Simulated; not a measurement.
**HfO2: an energy map of one atom**

The task, for HfO2: map the energy of atom 1 (Hf) over a plane.

Program: an electronic-structure code. Level of theory: DFT PBEsol, scalar-relativistic, plane waves, PAW. These are calculated values, not measurements.

## Step 1: The system as given

Symmetry: Fm-3m, No. 225, cubic system. Conventional cell: a = 5.115 Å, b = 5.115 Å, c = 5.115 Å, α = 90.00°, β = 90.00°, γ = 90.00°. Around Hf (site symmetry m-3m) lie 8 O at 2.21 Å. O (site symmetry -43m) has 4 Hf at 2.21 Å as nearest neighbours.

Structure file:

```cif
data_structure
_symmetry_space_group_name_H-M 'P 1'
_symmetry_Int_Tables_number 1
_cell_length_a 3.6169
_cell_length_b 3.6169
_cell_length_c 3.6169
_cell_angle_alpha 60.000
_cell_angle_beta 60.000
_cell_angle_gamma 60.000
_cell_volume 33.46
loop_
_atom_site_label
_atom_site_type_symbol
_atom_site_fract_x
_atom_site_fract_y
_atom_site_fract_z
_atom_site_occupancy
Hf1 Hf 0.00000 0.00000 0.00000 1
O1 O 0.25000 0.25000 0.25000 1
O2 O 0.75000 0.75000 0.75000 1
```

The cell is taken as given, not relaxed at this level.

## Step 2: The reference cell

Reference values: F = -16725.0279 eV; pressure -10.18 GPa; largest force 0.000 eV/Å; gap on the mesh 3.59 eV. It was computed beforehand with the settings of the runs below.

## Step 3: The scan: an energy map of one atom

Atom 1 (Hf) is moved by p along (1.000, 0.000, 0.000) and q along (0.000, 1.000, 0.000) (Å), all else fixed; its images in the other cells move with it. Points alike by symmetry are run once.

## Step 4: Point p = -0.600, q = -0.600

input.yaml

```yaml
crystal:
  lattice:
    - [0.0, 2.5575, 2.5575]
    - [2.5575, 0.0, 2.5575]
    - [2.5575, 2.5575, 0.0]
  atoms:
    - { symbol: Hf, position: [0.0, 0.0, -0.2346041056] }
    - { symbol: O, position: [0.25, 0.25, 0.25] }
    - { symbol: O, position: [0.75, 0.75, 0.75] }
basis:
  ecutwfc: 420
kpoints:
  mp_grid: { grid: [8, 8, 8] }
hamiltonian:
  xc: pbesol
scf:
  occupations: { method: gaussian, width: 0.05 }
output:
  forces: true
  stress: true
  eigenvalues: true
```

Log (excerpt; [...] marks lines left out):

```text
Warning: RAYON_NUM_THREADS=1 ignored (pool sized by the plan → 1); use --threads N
[...]
Pseudopotentials: kind: paw
Pseudopotential: Hf, paw, valence charge 26, recommended cutoff 420 eV (normal), Hf.paw
Pseudopotential: O, paw, valence charge 6, recommended cutoff 420 eV (normal), O.paw
Functional definition: PBEsol
[...]
Crystal: 3 atoms, lattice volume = 33.456 Å³
Basis set: ecut = 420 eV, 645 PW (Γ), exchange–correlation on 50×50×50 points (8 copies of the dense FFT grid, shifted against one another)
Bands: 23, of which v1, the nominal top of the filled ones, is band 19 counted from 1 (18 counted from 0)
Symmetry: 4 space group operations
Space group: Imm2 (ITA 44), of the structure as read, at distance tolerance 3.2e-5 Å
k-points: 95 of 512 (time reversal used)
[...]
SCF iter   1: F=—  HF=-16719.235796 eV  |F-HF|=—  |Δ(HF+E_count)|=         —  Δρ=1.89e-2  dr2=1.06e-1  ethr=1.77e-3  ⟨swp⟩=5.4  Hψ=9588  notcnv=0
[...]
SCF iter   7: F=-16719.213986 eV  HF=-16719.213986 eV  |F-HF|=2.34e-8  |Δ(HF+E_count)|=   9.76e-8  Δρ=1.73e-5  dr2=3.47e-8  ethr=2.63e-10  ⟨swp⟩=6.2  Hψ=10871  notcnv=0
[...]
SCF converged after 7 iterations
Free energy (F): -16719.213986 eV
[...]
E sigma→0 (E₀):  -16719.213986 eV
Fermi energy:    16.259565 eV
[...]
--- Forces (eV/Å), atoms counted from 1 ---
  atom   1  Hf    16.08760494    16.08760494     0.00000000
  atom   2  O     -8.04378897    -8.04378897    13.09142821
  atom   3  O     -8.04378897    -8.04378897   -13.09142821
[...]
--- Stress (GPa, compression-positive) ---
       56.181395      50.876748       0.000000
       50.876748      56.181395       0.000000
        0.000000       0.000000     157.424390
  P = ⅓ Tr σ = 89.9291 GPa (899.291 kbar)
--- Band table (eV; the first three rows and the last of 95) ---
  k-point 0: bands = ["-44.6518", "-15.1034", "-14.3257", "-13.2645", "-3.1401", "-0.9273", "5.5693", "5.6315", "5.7500", "5.7714", "5.7957", "5.8284", "5.9461", "9.2947", "11.2923", "11.9123", "11.9436", "12.4677", "12.9135", "19.2347", "20.9581", "24.4400", "24.9623"]
[...]
```

Wall time 7.1 s (1 thread of an Arm CPU, shared host); peak memory 0.35 GiB.

## Step 5: Point p = -0.600, q = 0.000

input.yaml, as its differences from that of step 4:

```diff
@@ -6,3 +6,3 @@
   atoms:
-    - { symbol: Hf, position: [0.0, 0.0, -0.2346041056] }
+    - { symbol: Hf, position: [0.1173020528, -0.1173020528, -0.1173020528] }
     - { symbol: O, position: [0.25, 0.25, 0.25] }
```

Log (excerpt; [...] marks lines left out):

```text
Warning: RAYON_NUM_THREADS=1 ignored (pool sized by the plan → 1); use --threads N
[...]
[... 4 set-up lines as earlier in the session ...]
[...]
Crystal: 3 atoms, lattice volume = 33.456 Å³
Basis set: ecut = 420 eV, 645 PW (Γ), exchange–correlation on 50×50×50 points (8 copies of the dense FFT grid, shifted against one another)
Bands: 23, of which v1, the nominal top of the filled ones, is band 19 counted from 1 (18 counted from 0)
Symmetry: 8 space group operations
Space group: I4mm (ITA 107), of the structure as read, at distance tolerance 3.2e-5 Å
k-points: 59 of 512 (time reversal used)
[...]
SCF iter   1: F=—  HF=-16723.663254 eV  |F-HF|=—  |Δ(HF+E_count)|=         —  Δρ=1.69e-2  dr2=7.84e-2  ethr=1.77e-3  ⟨swp⟩=5.5  Hψ=5177  notcnv=0
[...]
SCF iter   6: F=-16723.643296 eV  HF=-16723.643296 eV  |F-HF|=3.78e-8  |Δ(HF+E_count)|=   1.85e-6  Δρ=1.56e-5  dr2=2.61e-8  ethr=2.63e-10  ⟨swp⟩=6.2  Hψ=6397  notcnv=0
[...]
SCF converged after 6 iterations
Free energy (F): -16723.643296 eV
[...]
E sigma→0 (E₀):  -16723.643296 eV
Fermi energy:    16.735166 eV
[...]
--- Forces (eV/Å), atoms counted from 1 ---
  atom   1  Hf     5.71694795    -0.00000000     0.00000000
  atom   2  O     -2.85817943     0.00000000    -0.00000000
  atom   3  O     -2.85817943     0.00000000     0.00000000
[...]
--- Stress (GPa, compression-positive) ---
       13.831141       0.000000       0.000000
        0.000000      30.539295       0.000000
        0.000000       0.000000      30.539295
  P = ⅓ Tr σ = 24.9699 GPa (249.699 kbar)
--- Band table (eV; the first three rows and the last of 59) ---
  k-point 0: bands = ["-45.2750", "-14.0942", "-14.0703", "-14.0703", "-3.3510", "-1.4437", "4.9006", "4.9027", "4.9027", "4.9453", "4.9453", "4.9579", "5.0581", "10.7126", "10.7126", "10.8056", "12.9027", "14.2888", "14.2888", "19.0251", "19.4970", "22.8041", "22.8041"]
[...]
```

Wall time 4 s (1 thread of an Arm CPU, shared host); peak memory 0.33 GiB.

## Step 6: At p = -0.600, q = -0.300

input.yaml, as its differences from that of step 5:

```diff
@@ -6,3 +6,3 @@
   atoms:
-    - { symbol: Hf, position: [0.1173020528, -0.1173020528, -0.1173020528] }
+    - { symbol: Hf, position: [0.0586510264, -0.0586510264, -0.1759530792] }
     - { symbol: O, position: [0.25, 0.25, 0.25] }
```

Log (excerpt; [...] marks lines left out):

```text
[...]
SCF converged after 6 iterations
Free energy (F): -16722.686589 eV
[...]
E sigma→0 (E₀):  -16722.686589 eV
Fermi energy:    16.714430 eV
[...]
--- Forces (eV/Å), atoms counted from 1 ---
  atom   1  Hf     7.98091827     6.95943936     0.00000000
  atom   2  O     -3.99034606    -3.47963842     5.08803131
  atom   3  O     -3.99034606    -3.47963842    -5.08803131
[...]
--- Stress (GPa, compression-positive) ---
       23.096944      24.836233       0.000000
       24.836234      42.664682       0.000000
        0.000000       0.000000      61.406046
  P = ⅓ Tr σ = 42.3892 GPa (423.892 kbar)
--- Band table (eV; the first three rows and the last of 150) ---
  k-point 0: bands = ["-45.0278", "-14.2189", "-14.2157", "-13.7205", "-3.2725", "-1.3935", "5.1870", "5.1982", "5.2043", "5.2228", "5.2432", "5.2760", "5.3656", "9.9827", "10.8366", "11.4622", "12.5581", "13.2385", "13.8635", "19.4850", "20.4893", "22.9335", "23.5575"]
[...]
```

Run time: 10 s. Hardware: 1 thread of an Arm CPU, shared host; peak memory 0.39 GiB.

## Step 7: p = -0.300, q = 0.000

input.yaml, as its differences from that of step 6:

```diff
@@ -6,3 +6,3 @@
   atoms:
-    - { symbol: Hf, position: [0.0586510264, -0.0586510264, -0.1759530792] }
+    - { symbol: Hf, position: [0.0586510264, -0.0586510264, -0.0586510264] }
     - { symbol: O, position: [0.25, 0.25, 0.25] }
```

Log (excerpt; [...] marks lines left out):

```text
Warning: RAYON_NUM_THREADS=1 ignored (pool sized by the plan → 1); use --threads N
[...]
[... 4 set-up lines as earlier in the session ...]
[...]
Crystal: 3 atoms, lattice volume = 33.456 Å³
Basis set: ecut = 420 eV, 645 PW (Γ), exchange–correlation on 50×50×50 points (8 copies of the dense FFT grid, shifted against one another)
Bands: 23, of which v1, the nominal top of the filled ones, is band 19 counted from 1 (18 counted from 0)
[... 2 set-up lines as earlier in the session ...]
k-points: 59 of 512 (time reversal used)
[...]
SCF iter   1: F=—  HF=-16724.810356 eV  |F-HF|=—  |Δ(HF+E_count)|=         —  Δρ=1.73e-2  dr2=8.20e-2  ethr=1.77e-3  ⟨swp⟩=4.6  Hψ=4958  notcnv=0
[...]
SCF iter   6: F=-16724.790097 eV  HF=-16724.790097 eV  |F-HF|=2.46e-8  |Δ(HF+E_count)|=   1.78e-6  Δρ=1.47e-5  dr2=4.13e-8  ethr=2.63e-10  ⟨swp⟩=6.3  Hψ=6615  notcnv=0
[...]
SCF converged after 6 iterations
Free energy (F): -16724.790097 eV
[...]
E sigma→0 (E₀):  -16724.790097 eV
Fermi energy:    17.236445 eV
[...]
--- Forces (eV/Å), atoms counted from 1 ---
  atom   1  Hf     1.97675030    -0.00000000    -0.00000000
  atom   2  O     -0.98807802     0.00000000    -0.00000000
  atom   3  O     -0.98807802     0.00000000     0.00000000
[...]
--- Stress (GPa, compression-positive) ---
       -1.511723       0.000000       0.000000
        0.000000      -1.251736       0.000000
        0.000000       0.000000      -1.251736
  P = ⅓ Tr σ = -1.3384 GPa (-13.384 kbar)
--- Band table (eV; the first three rows and the last of 59) ---
  k-point 0: bands = ["-45.5704", "-14.2125", "-14.1671", "-14.1671", "-3.2335", "-0.7315", "4.5385", "4.5405", "4.5405", "4.5957", "4.5998", "4.5998", "4.7734", "10.1635", "10.1635", "10.2901", "13.8480", "14.5956", "14.5956", "19.0930", "20.2567", "20.9906", "24.6081"]
[...]
```

Run time: 4 s. Hardware: 1 thread of an Arm CPU, shared host; peak memory 0.33 GiB.

## Step 8: p = -0.300, q = -0.300

input.yaml, as its differences from that of step 7:

```diff
@@ -6,3 +6,3 @@
   atoms:
-    - { symbol: Hf, position: [0.0586510264, -0.0586510264, -0.0586510264] }
+    - { symbol: Hf, position: [0.0, 0.0, -0.1173020528] }
     - { symbol: O, position: [0.25, 0.25, 0.25] }
```

Log (excerpt; [...] marks lines left out):

```text
[...]
SCF converged after 6 iterations
Free energy (F): -16724.364227 eV
[...]
E sigma→0 (E₀):  -16724.364227 eV
Fermi energy:    17.023708 eV
[...]
--- Forces (eV/Å), atoms counted from 1 ---
  atom   1  Hf     3.20118784     3.20118784     0.00000000
  atom   2  O     -1.60046503    -1.60046503     2.10254987
  atom   3  O     -1.60046503    -1.60046503    -2.10254987
[...]
--- Stress (GPa, compression-positive) ---
        8.150099      13.797106      -0.000000
       13.797106       8.150099       0.000000
       -0.000000       0.000000      13.512957
  P = ⅓ Tr σ = 9.9377 GPa (99.377 kbar)
--- Band table (eV; the first three rows and the last of 95) ---
  k-point 0: bands = ["-45.3897", "-14.2256", "-14.1197", "-13.9982", "-3.2397", "-0.9723", "4.7457", "4.7485", "4.7598", "4.8026", "4.8073", "4.8088", "4.9692", "9.9402", "10.2623", "10.6788", "13.3749", "13.9466", "14.3654", "19.8985", "20.6016", "21.2739", "24.2642"]
[...]
```

Wall time 6.2 s (1 thread of an Arm CPU, shared host); peak memory 0.35 GiB.

## Step 9: The scan collected

Energy above the undisturbed cell in eV/cell; points alike by symmetry are filled in, and a dash was not computed:

```csv
p \ q,-0.600,-0.300,0.000,0.300,0.600
-0.600,5.814,2.341,1.385,2.341,5.814
-0.300,2.341,0.664,0.238,0.664,2.341
0.000,1.385,0.238,0.000,0.238,1.385
0.300,2.341,0.664,0.238,0.664,2.341
0.600,5.814,2.341,1.385,2.341,5.814
```

Pressure in GPa:

```
 p \ q  -0.600  -0.300  0.000  0.300  0.600
-0.600    89.9    42.4   25.0   42.4   89.9
-0.300    42.4     9.9   -1.3    9.9   42.4
 0.000    25.0    -1.3  -10.2   -1.3   25.0
 0.300    42.4     9.9   -1.3    9.9   42.4
 0.600    89.9    42.4   25.0   42.4   89.9
```

Gap on the mesh in eV:

```csv
p \ q,-0.600,-0.300,0.000,0.300,0.600
-0.600,2.91,3.13,2.77,3.13,2.91
-0.300,3.13,3.24,3.58,3.24,3.13
0.000,2.77,3.58,3.59,3.58,2.77
0.300,3.13,3.24,3.58,3.24,3.13
0.600,2.91,3.13,2.77,3.13,2.91
```

## Step 10: Outcome

| quantity | value |
| --- | --- |
| highest point | 5.814 eV/cell at (p, q) = (-0.600, -0.600) |
| lowest point away from the origin | 0.238 eV/cell at (-0.300, 0.000) |

What this shows: No computed point lies below the origin. The gap on the mesh runs from 2.77 to 3.59 eV over the map. Spin-orbit coupling is left out, which matters for the bands of Hf. Where forces pass 15 eV/Å atoms stand far too close, the PAW spheres overlap strongly and those numbers are rough.

The gaps are Kohn-Sham values of a semilocal functional, not quasiparticle or optical gaps.
